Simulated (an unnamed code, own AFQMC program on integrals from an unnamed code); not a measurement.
# PtN2 (triplet): AFQMC on the coupled-cluster ladder at angle Pt1–N2–N3 = 180.0°, def2-SVP

Aim: compute PtN2 (triplet) with auxiliary-field quantum Monte Carlo on the same integrals as coupled cluster, and set the energies side by side.

Method: def2-SVP, frozen cores; program: unnamed code, Gaussian basis, and an in-house AFQMC program on its integrals; all values are calculated.

The runs, in order: PBE (unrestricted); CCSD(T) on UHF; r2SCAN (unrestricted); PBE0 (unrestricted); B3LYP (unrestricted); wB97M-V (unrestricted); CCSDT(Q) on UHF; B2PLYP (unrestricted); Phaseless AFQMC, CISD trial on UHF; Phaseless AFQMC, single-determinant trial on UHF.

3 further runs of the same task are left out: 3 that didn't finish.

## Step 1: What is computed

The geometry derives from a PBE0/def2-TZVP stationary point (not a proven minimum). One angle is set to the value named; bond lengths are kept. No spin-orbit coupling is included. Elements past krypton take def2 core potentials.

3 atoms, charge 0, spin multiplicity 3.

Atoms are counted from 1 here; the program's logs count them from 0.

Bond lengths: Pt1–N2 2.093 Å, N2–N3 1.097 Å. Angles: Pt1–N2–N3 180.0°.

Coordinates:

```csv
atom,x (Å),y (Å),z (Å)
Pt1,0.0000,0.0000,-1.7608
N2,0.0000,0.0000,0.3319
N3,0.0000,0.0000,1.4289
```

## Step 2: PBE (unrestricted)

Input file in.yaml:

```yaml
crystal:
  periodic: [false, false, false]
  atoms:
    - {symbol: Pt, position_ang: [0.000000, 0.000000, -1.760794]}
    - {symbol: N, position_ang: [0.000000, 0.000000, 0.331917]}
    - {symbol: N, position_ang: [0.000000, 0.000000, 1.428877]}
basis:
  gaussian: {orbitals: def2-SVP}
magnetization: {spin_polarized: true, initial_magnetization: 2}
hamiltonian: {xc: {name: PBE}}
output: {orbitals: {seedname: orbitals}}
```

Command:

```bash
dft run in.yaml --threads 1 --pin off --events-out ev --progress --plain --max-ram 5632MiB --backend cpu
```

Standard output:

```text
Functional definition: PBE
  name "PBE"
  cite "Perdew, Burke & Ernzerhof, Phys. Rev. Lett. 77, 3865 (1996) doi:10.1103/PhysRevLett.77.3865"
  parent pbe
  parameter kappa = 0.804
  parameter beta = 0.06672455060314922
  exchange = pbe_x(kappa = kappa, mu = beta*pi^2/3)
  correlation = pbe_c(beta = beta)
677 factors; their error is unknown
mean field evaluation 1: about -6219.6310 eV, gradient 1.9e1 eV
mean field evaluation 2: about -6215.7669 eV, gradient 3.4e1 eV
mean field evaluation 4: about -6221.3171 eV, gradient 5.1e0 eV
mean field evaluation 8: about -6221.4353 eV, gradient 1.1e-1 eV
mean field evaluation 16: about -6221.3882 eV, gradient 8.3e-4 eV
mean field evaluation 32: about -6218.2827 eV, gradient 7.7e-1 eV
mean field evaluation 64: about -6221.3837 eV, gradient 1.4e0 eV
mean field evaluation 96: about -6221.1369 eV, gradient 4.9e0 eV
mean field -6221.38817863 eV, -228.6317985563 hartree, gradient 1.1e-5 eV, S^2 2.004060; 12 other end points of the search recorded, 0 dependent functions left out
reference -6221.38821374 eV, -228.6317998465 hartree; 17, 15 occupied and 43, 45 virtual orbitals, 677 factors
Total energy: -6221.38821374 eV, -228.6317998465 hartree
```

Run time: 9.5 s. Hardware: 1 thread of AMD EPYC 7R13 (Zen 3), shared host; peak memory 1.7 GiB.

From the report: ⟨S²⟩ of the determinant 2.004 (pure triplet: 2.00).

## Step 3: CCSD(T) on UHF

Edit in.yaml of step 2 so:

```diff
@@ -9,3 +9,2 @@
 magnetization: {spin_polarized: true, initial_magnetization: 2}
-hamiltonian: {xc: {name: PBE}}
-output: {orbitals: {seedname: orbitals}}
+correlation: {method: ccsd_t, electrons: outside_noble_gas, hamiltonian_folder: ham}
```

Command:

```bash
dft run in.yaml --threads 1 --pin off --events-out ev --progress --plain --max-ram 16896MiB --backend cuda --devices 0, --max-vram 18GiB
```

Standard output, shortened:

```text
Functional definition: HF
  name "HF"
  cite "Fock, Z. Phys. 61, 126 (1930) doi:10.1007/BF01340294"
  parent pbe
[...]
610 factors; integrals over basis functions are off by at most 1.1e-3 eV
[...]
mean field -6183.05004617 eV, -227.2228981750 hartree, gradient 2.3e-6 eV, S^2 2.025986; 28 other end points of the search recorded, 0 dependent functions left out
determinant -6183.05004617 eV, -227.2228981750 hartree, with singles and doubles -6197.28356027 eV, -227.7459701704 hartree
determinant -6182.80311016 eV, -227.2138234440 hartree, with singles and doubles -6197.15730467 eV, -227.7413303627 hartree
determinant -6182.53832097 eV, -227.2040926207 hartree, with singles and doubles -6196.84057238 eV, -227.7296906657 hartree
determinant -6180.65944853 eV, -227.1350453321 hartree, with singles and doubles -6194.86934870 eV, -227.6572495316 hartree
[...]
determinant -6179.74320998 eV, -227.1013741863 hartree, with singles and doubles -6193.48916381 eV, -227.6065286724 hartree
determinant -6183.05004617 eV, -227.2228981750 hartree, with singles and doubles -6197.28499878 eV, -227.7460230343 hartree
determinant -6182.80311016 eV, -227.2138234440 hartree, with singles and doubles -6197.15876386 eV, -227.7413839866 hartree
determinant -6182.53832097 eV, -227.2040926207 hartree, with singles and doubles -6196.84263806 eV, -227.7297665778 hartree
6 core orbitals not correlated: weight in the atoms' cores, before any rotation towards them, 0.999 or more for the frozen orbitals, at most 0.000 for the correlated occupied ones
reference -6183.05004617 eV, -227.2228981750 hartree; 11, 9 occupied and 43, 45 virtual orbitals, 610 factors
second order -14.36296206 eV of doubles, -0.00000000 eV of singles
cycle   1  -14.23494568 eV  change    6.9e-6 eV  update   2.8e-6
perturbative correction -0.51432374 eV, -0.0189010487 hartree
Total energy: -6197.79931559 eV, -227.7649238287 hartree
```

It took 15 s on 1 × NVIDIA H100 80GB HBM3 with 1 thread of AMD EPYC 7R13 (Zen 3), shared host; peak host memory 1.7 GiB.

From the report: ⟨S²⟩ of the determinant 2.026 (pure triplet: 2.00); correlation -14.7493 eV; T1 0.020; largest double amplitude 0.07.

This run also writes the integrals to the folder ham.

## Step 4: r2SCAN (unrestricted)

Edit in.yaml of step 3 so:

```diff
@@ -9,2 +9,2 @@
 magnetization: {spin_polarized: true, initial_magnetization: 2}
-correlation: {method: ccsd_t, electrons: outside_noble_gas, hamiltonian_folder: ham}
+hamiltonian: {xc: {name: r2SCAN}}
```

Command:

```bash
dft run in.yaml --threads 1 --pin off --events-out ev --progress --plain --max-ram 5632MiB --backend cpu
```

Standard output, shortened:

```text
Functional definition: r2SCAN
  name "r2SCAN"
  cite "Furness, Kaplan, Ning, Perdew & Sun, J. Phys. Chem. Lett. 11, 8208 (2020) doi:10.1021/acs.jpclett.0c02405"
  cite "Furness, Kaplan, Ning, Perdew & Sun, J. Phys. Chem. Lett. 11, 9248 (2020) doi:10.1021/acs.jpclett.0c03077"
  parent r2scan
[...]
677 factors; their error is unknown
[...]
mean field -6223.06284584 eV, -228.6933414411 hartree, gradient 6.9e-6 eV, S^2 2.006402; 9 other end points of the search recorded, 0 dependent functions left out
reference -6223.06285955 eV, -228.6933419449 hartree; 17, 15 occupied and 43, 45 virtual orbitals, 677 factors
Total energy: -6223.06285955 eV, -228.6933419449 hartree
```

Run time: 24 s. Hardware: 1 thread of AMD EPYC 7R13 (Zen 3), shared host; peak memory 1.7 GiB.

From the report: ⟨S²⟩ of the determinant 2.006 (pure triplet: 2.00).

## Step 5: PBE0 (unrestricted)

Edit in.yaml of step 4 so:

```diff
@@ -9,2 +9,3 @@
 magnetization: {spin_polarized: true, initial_magnetization: 2}
-hamiltonian: {xc: {name: r2SCAN}}
+hamiltonian: {xc: {name: PBE0}}
+output: {orbitals: {seedname: orbitals}}
```

Launched as before.

Standard output, shortened:

```text
Functional definition: PBE0
  name "PBE0"
  cite "Adamo & Barone, J. Chem. Phys. 110, 6158 (1999) doi:10.1063/1.478522"
  cite "Perdew, Burke & Ernzerhof, Phys. Rev. Lett. 77, 3865 (1996) doi:10.1103/PhysRevLett.77.3865"
  parent pbe
[...]
610 factors; integrals over basis functions are off by at most 1.1e-3 eV
[...]
mean field -6219.72839778 eV, -228.5708027350 hartree, gradient 4.1e-6 eV, S^2 2.004421; 2 other end points of the search recorded, 0 dependent functions left out
reference -6219.72842364 eV, -228.5708036853 hartree; 17, 15 occupied and 43, 45 virtual orbitals, 610 factors
Total energy: -6219.72842364 eV, -228.5708036853 hartree
```

Wall time 3 s (1 thread of AMD EPYC 7R13 (Zen 3), shared host); peak memory 1.7 GiB.

From the report: ⟨S²⟩ of the determinant 2.004 (pure triplet: 2.00).

## Step 6: B3LYP (unrestricted)

Edit in.yaml of step 5 so:

```diff
@@ -9,3 +9,2 @@
 magnetization: {spin_polarized: true, initial_magnetization: 2}
-hamiltonian: {xc: {name: PBE0}}
-output: {orbitals: {seedname: orbitals}}
+hamiltonian: {xc: {name: B3LYP}}
```

The command is unchanged.

Standard output, shortened:

```text
Functional definition: B3LYP
  name "B3LYP"
  cite "Stephens, Devlin, Chabalowski & Frisch, J. Phys. Chem. 98, 11623 (1994) doi:10.1021/j100096a001"
  cite "Becke, Phys. Rev. A 38, 3098 (1988) doi:10.1103/PhysRevA.38.3098"
  cite "Lee, Yang & Parr, Phys. Rev. B 37, 785 (1988) doi:10.1103/PhysRevB.37.785"
  cite "Vosko, Wilk & Nusair, Can. J. Phys. 58, 1200 (1980) doi:10.1139/p80-159"
[...]
610 factors; integrals over basis functions are off by at most 1.1e-3 eV
[...]
mean field -6224.51878450 eV, -228.7468462001 hartree, gradient 7.7e-6 eV, S^2 2.003211; 2 other end points of the search recorded, 0 dependent functions left out
reference -6224.51897239 eV, -228.7468531048 hartree; 17, 15 occupied and 43, 45 virtual orbitals, 610 factors
Total energy: -6224.51897239 eV, -228.7468531048 hartree
```

Wall time 2.8 s (1 thread of AMD EPYC 7R13 (Zen 3), shared host); peak memory 1.7 GiB.

From the report: ⟨S²⟩ of the determinant 2.003 (pure triplet: 2.00).

## Step 7: wB97M-V (unrestricted)

Edit in.yaml of step 6 so:

```diff
@@ -9,2 +9,3 @@
 magnetization: {spin_polarized: true, initial_magnetization: 2}
-hamiltonian: {xc: {name: B3LYP}}
+hamiltonian: {xc: {name: wB97M-V}}
+output: {orbitals: {seedname: orbitals}}
```

Same command.

Standard output, shortened:

```text
Functional definition: wB97M-V
  name "wB97M-V"
  cite "Mardirossian & Head-Gordon, J. Chem. Phys. 144, 214110 (2016) doi:10.1063/1.4952647"
  cite "Becke, J. Chem. Phys. 107, 8554 (1997) doi:10.1063/1.475007"
  cite "Vydrov & Van Voorhis, J. Chem. Phys. 133, 244103 (2010) doi:10.1063/1.3521275"
  # Of w^i u^j: cxij and so on, Table III.
[...]
  gx(w, u) = 1 - cx + cx01*u + cx10*w
  gss(w, u) = css00 + css04*u^4 + css10*w + css20*w^2 + css43*w^4*u^3
  gos(w, u) = cos00 + cos10*w + (cos20 + cos21*u)*w^2 + (cos60 + cos61*u)*w^6
[...]
      + integral(e_c_pw_mod_opposite_spin*gos(b97_w_opposite, b97_u_opposite)) + vv10(b, c)
610 factors; integrals over basis functions are off by at most 1.1e-3 eV
140 factors; integrals over basis functions are off by at most 2.2e-5 eV
[...]
mean field -6220.03616104 eV, -228.5821128264 hartree, gradient 9.5e-6 eV, S^2 2.003609; 2 other end points of the search recorded, 0 dependent functions left out
reference -6220.03619536 eV, -228.5821140875 hartree; 17, 15 occupied and 43, 45 virtual orbitals, 610 factors
Total energy: -6220.03619536 eV, -228.5821140875 hartree
```

It took 12 s on 1 thread of AMD EPYC 7R13 (Zen 3), shared host; peak memory 1.7 GiB.

From the report: ⟨S²⟩ of the determinant 2.004 (pure triplet: 2.00).

## Step 8: CCSDT(Q) on UHF

Edit in.yaml of step 7 so:

```diff
@@ -9,3 +9,2 @@
 magnetization: {spin_polarized: true, initial_magnetization: 2}
-hamiltonian: {xc: {name: wB97M-V}}
-output: {orbitals: {seedname: orbitals}}
+correlation: {method: ccsdt_q, electrons: outside_noble_gas}
```

Command:

```bash
dft run in.yaml --threads 1 --pin off --events-out ev --progress --plain --max-ram 16896MiB --backend cuda --devices 0, --max-vram 18GiB
```

Standard output, shortened:

```text
Functional definition: HF
  name "HF"
  cite "Fock, Z. Phys. 61, 126 (1930) doi:10.1007/BF01340294"
  parent pbe
[...]
1104 factors; integrals over basis functions are off by at most 2.0e-7 eV
[...]
mean field -6183.05015474 eV, -227.2229021646 hartree, gradient 2.3e-6 eV, S^2 2.025986; 28 other end points of the search recorded, 0 dependent functions left out
determinant -6183.05015474 eV, -227.2229021646 hartree, with singles and doubles -6197.28367990 eV, -227.7459745667 hartree
determinant -6182.80320519 eV, -227.2138269363 hartree, with singles and doubles -6197.15740950 eV, -227.7413342149 hartree
determinant -6182.53842341 eV, -227.2040963854 hartree, with singles and doubles -6196.84068728 eV, -227.7296948879 hartree
determinant -6180.65954155 eV, -227.1350487506 hartree, with singles and doubles -6194.86944852 eV, -227.6572531999 hartree
[...]
determinant -6183.05015474 eV, -227.2229021646 hartree, with singles and doubles -6197.28511763 eV, -227.7460274021 hartree
determinant -6182.80320519 eV, -227.2138269363 hartree, with singles and doubles -6197.15886884 eV, -227.7413878446 hartree
determinant -6182.53842341 eV, -227.2040963854 hartree, with singles and doubles -6196.84275289 eV, -227.7297707979 hartree
6 core orbitals not correlated: weight in the atoms' cores, before any rotation towards them, 0.999 or more for the frozen orbitals, at most 0.000 for the correlated occupied ones
reference -6183.05015474 eV, -227.2229021646 hartree; 11, 9 occupied and 43, 45 virtual orbitals, 1104 factors
second order -14.36298081 eV of doubles, -0.00000000 eV of singles
cycle   1  -13.63155294 eV  change    7.3e-1 eV  update   1.3e-1
[...]
cycle  23  -14.75208984 eV  change   -3.1e-7 eV  update   1.6e-6
perturbative correction -0.06125610 eV, -0.0022511200 hartree
Total energy: -6197.86350068 eV, -227.7672825871 hartree
```

Run time: 37 s. Hardware: 1 × NVIDIA H100 80GB HBM3 with 1 thread of AMD EPYC 7R13 (Zen 3), shared host; peak host memory 1.7 GiB.

From the report: ⟨S²⟩ of the determinant 2.026 (pure triplet: 2.00); correlation -14.8133 eV; T1 0.021; largest double amplitude 0.08.

## Step 9: B2PLYP (unrestricted)

Edit in.yaml of step 8 so:

```diff
@@ -9,2 +9,3 @@
 magnetization: {spin_polarized: true, initial_magnetization: 2}
-correlation: {method: ccsdt_q, electrons: outside_noble_gas}
+hamiltonian: {xc: {name: B2PLYP}}
+correlation: {electrons: outside_noble_gas}
```

Command:

```bash
dft run in.yaml --threads 1 --pin off --events-out ev --progress --plain --max-ram 5632MiB --backend cpu
```

Standard output, shortened:

```text
Functional definition: B2PLYP
  name "B2PLYP"
  cite "Grimme, J. Chem. Phys. 124, 034108 (2006) doi:10.1063/1.2148954"
  cite "Becke, Phys. Rev. A 38, 3098 (1988) doi:10.1103/PhysRevA.38.3098"
  cite "Lee, Yang & Parr, Phys. Rev. B 37, 785 (1988) doi:10.1103/PhysRevB.37.785"
[...]
610 factors; integrals over basis functions are off by at most 1.1e-3 eV
[...]
mean field -6209.27482740 eV, -228.1866411093 hartree, gradient 5.7e-6 eV, S^2 2.004941; 6 other end points of the search recorded, 0 dependent functions left out
6 core orbitals not correlated: weight in the atoms' cores, before any rotation towards them, 1.000 or more for the frozen orbitals, at most 0.000 for the correlated occupied ones
reference -6209.27494497 eV, -228.1866454301 hartree; 11, 9 occupied and 43, 45 virtual orbitals, 610 factors
second order -18.02107475 eV of doubles, -0.00000000 eV of singles
Total energy: -6214.14063516 eV, -228.3654562463 hartree
```

Run time: 6 s. Hardware: 1 thread of AMD EPYC 7R13 (Zen 3), shared host; peak memory 1.7 GiB.

From the report: ⟨S²⟩ of the determinant 2.005 (pure triplet: 2.00).

## Step 10: Phaseless AFQMC, CISD trial on UHF

It reads the integrals that the CCSD(T) run on this determinant wrote.

Command:

```bash
afqmc ham --method phaseless --trial cisd --walkers 4000 --populations 20 --least-time 60 --time-step 0.005 --steps-per-block 50 --equilibration-blocks 40 --max-blocks 4000 --target-error 0.00027 --factor-cut 1e-05 --start spin_pure --seed 3939 --release-times 0.24,0.6,1.2,1.8,2.6 --release-step 0.04 --release-every 4 --taylor-order 6
```

Standard output:

```text
orbitals 54  electrons 11 9  factors 444 of 610
reference energy -227.22289817 Eh
CCSD correlation -0.52312456 Eh in 13 cycles, weight of the determinant in the CISD state 0.8284
energy of the start -227.742796 Eh
 block  time / (1/Eh)  mean weight  energy / Eh
     1     0.250  0.9997  -227.732921
     2     0.500  1.0000  -227.744433
     3     0.750  1.0002  -227.749892
     4     1.000  1.0001  -227.755497
     5     1.250  1.0002  -227.758687
     6     1.500  1.0001  -227.761161
     7     1.750  0.9999  -227.763450
     8     2.000  1.0002  -227.765229
     9     2.250  0.9999  -227.764981
    10     2.500  1.0003  -227.768293
    13     3.250  1.0004  -227.767806
    17     4.250  1.0000  -227.764258
    21     5.250  0.9995  -227.766481
    25     6.250  0.9999  -227.770844
    29     7.250  0.9999  -227.766446
    33     8.250  1.0000  -227.765122
    37     9.250  1.0002  -227.765621
    41    10.250  1.0000  -227.764993
    45    11.250  0.9998  -227.765941
    49    12.250  1.0001  -227.765539
    53    13.250  0.9997  -227.763709
    57    14.250  1.0002  -227.769230
    61    15.250  0.9996  -227.766854
    65    16.250  1.0003  -227.764557
    69    17.250  1.0000  -227.766212
    73    18.250  1.0002  -227.766565
    77    19.250  0.9999  -227.765523
    81    20.250  0.9999  -227.764394
    85    21.250  1.0001  -227.764963
    89    22.250  1.0003  -227.763499
    93    23.250  1.0001  -227.763073
    97    24.250  1.0002  -227.765196
   101    25.250  1.0000  -227.766399
   105    26.250  1.0002  -227.764029
   109    27.250  1.0001  -227.762655
   113    28.250  0.9997  -227.766876
   117    29.250  1.0000  -227.765695
   121    30.250  0.9999  -227.765939
   125    31.250  1.0002  -227.768190
   129    32.250  1.0001  -227.766006
   133    33.250  0.9997  -227.765758
   137    34.250  0.9998  -227.764459
   141    35.250  1.0005  -227.765907
   145    36.250  0.9999  -227.769157
   149    37.250  0.9996  -227.764081
   153    38.250  0.9996  -227.764970
   157    39.250  1.0005  -227.766348
   161    40.250  1.0005  -227.768976
   165    41.250  1.0001  -227.767093
   169    42.250  1.0004  -227.766462
error from the spread of 20 populations
released: time / (1/Eh)  energy / Eh  error  mean overlap
  0.24  -227.766127  0.000263  0.9997
  0.60  -227.767047  0.000210  0.9965
  1.20  -227.767783  0.000297  0.9855
  1.80  -227.767500  0.000366  0.9860
  2.60  -227.768129  0.000570  0.9847
energy -227.765841 +/- 0.000288 Eh
```

Energy -6197.8243 ± 0.0078 eV. Caveats: constraint bias not in the error.

## Step 11: Phaseless AFQMC, single-determinant trial on UHF

It reads the integrals that the CCSD(T) run on this determinant wrote.

Command:

```bash
afqmc ham --method phaseless --trial hf --walkers 4000 --populations 20 --least-time 40 --time-step 0.005 --steps-per-block 20 --equilibration-blocks 160 --max-blocks 4000 --target-error 0.00135 --factor-cut 1e-05 --start spin_pure --seed 1451 --taylor-order 6
```

Standard output:

```text
orbitals 54  electrons 11 9  factors 444 of 610
reference energy -227.22289817 Eh
CCSD correlation -0.52312456 Eh in 13 cycles, weight of the determinant in the CISD state 0.8284
energy of the start -227.223936 Eh
 block  time / (1/Eh)  mean weight  energy / Eh
     1     0.100  1.0030  -227.378933
     2     0.200  1.0040  -227.478794
     3     0.300  1.0040  -227.549855
     4     0.400  1.0039  -227.596141
     5     0.500  1.0031  -227.627310
     6     0.600  1.0025  -227.657637
     7     0.700  1.0029  -227.679396
     8     0.800  1.0015  -227.696145
     9     0.900  1.0016  -227.710749
    10     1.000  1.0010  -227.717710
    17     1.700  0.9998  -227.747917
    25     2.500  0.9997  -227.759680
    33     3.300  1.0003  -227.758600
    41     4.100  1.0001  -227.759083
    49     4.900  0.9998  -227.771291
    57     5.700  1.0008  -227.775983
    65     6.500  0.9999  -227.756080
    73     7.300  0.9999  -227.755962
    81     8.100  1.0002  -227.769114
    89     8.900  1.0007  -227.766575
    97     9.700  1.0004  -227.760503
   105    10.500  1.0005  -227.773842
   113    11.300  1.0001  -227.773665
   121    12.100  1.0004  -227.762414
   129    12.900  0.9999  -227.762459
   137    13.700  1.0002  -227.755982
   145    14.500  0.9994  -227.767116
   153    15.300  1.0002  -227.763860
   161    16.100  0.9988  -227.768632
   169    16.900  1.0005  -227.790365
   177    17.700  1.0003  -227.780813
   185    18.500  0.9999  -227.771182
   193    19.300  0.9998  -227.747430
   201    20.100  0.9995  -227.759443
   209    20.900  0.9999  -227.760799
   217    21.700  1.0001  -227.766004
   225    22.500  1.0001  -227.774102
   233    23.300  0.9994  -227.762704
   241    24.100  1.0002  -227.760669
   249    24.900  0.9999  -227.759907
   257    25.700  1.0005  -227.756758
   265    26.500  0.9994  -227.767358
   273    27.300  1.0003  -227.755705
   281    28.100  0.9995  -227.755849
   289    28.900  1.0001  -227.772632
   297    29.700  1.0004  -227.773780
   305    30.500  0.9999  -227.766084
   313    31.300  1.0004  -227.762323
   321    32.100  1.0000  -227.749833
   329    32.900  0.9997  -227.766400
   337    33.700  0.9997  -227.763070
   345    34.500  1.0004  -227.766452
error from the spread of 20 populations
energy -227.764837 +/- 0.001837 Eh
```

Energy -6197.7969 ± 0.0500 eV. Caveats: constraint bias not in the error.

## Step 12: All levels side by side

On the UHF determinant, counted from CCSDT(Q) (a yardstick, not exact):

```csv
level,energy (eV),from CCSDT(Q) (meV),statistical error (meV)
HF,-6183.0500,+14813.5,
MP2,-6197.4130,+450.5,
CCSD,-6197.2850,+578.5,
CCSD(T),-6197.7993,+64.2,
CCSDT(Q),-6197.8635,0.0,
"Phaseless AFQMC, CISD trial, step 0.005, 4000 walkers",-6197.8243,+39.2,7.8
"Phaseless AFQMC, single-determinant trial, step 0.005, 4000 walkers",-6197.7969,+66.6,50.0
```

The functionals' totals stand on their own zeros and serve differences with other points: PBE -6221.388 eV; r2SCAN -6223.063 eV; PBE0 -6219.728 eV; B3LYP -6224.519 eV; wB97M-V -6220.036 eV; B2PLYP -6214.141 eV.

## Step 13: What came out

| quantity | value |
| --- | --- |
| CCSD(T) on UHF from CCSDT(Q) | +64.2 meV |
| Phaseless AFQMC, CISD trial on UHF from CCSDT(Q) | +39.2 ± 7.8 meV |
| Phaseless AFQMC, single-determinant trial on UHF from CCSDT(Q) | +66.6 ± 50.0 meV |

In words: On UHF the phaseless walk with the CISD trial lies +39.2 meV from CCSDT(Q), 5 times its error bar. Error bars are statistical and leave out the constraint, the time step and what remains of the start. Pt carries a core potential, and spin-orbit coupling is left out.
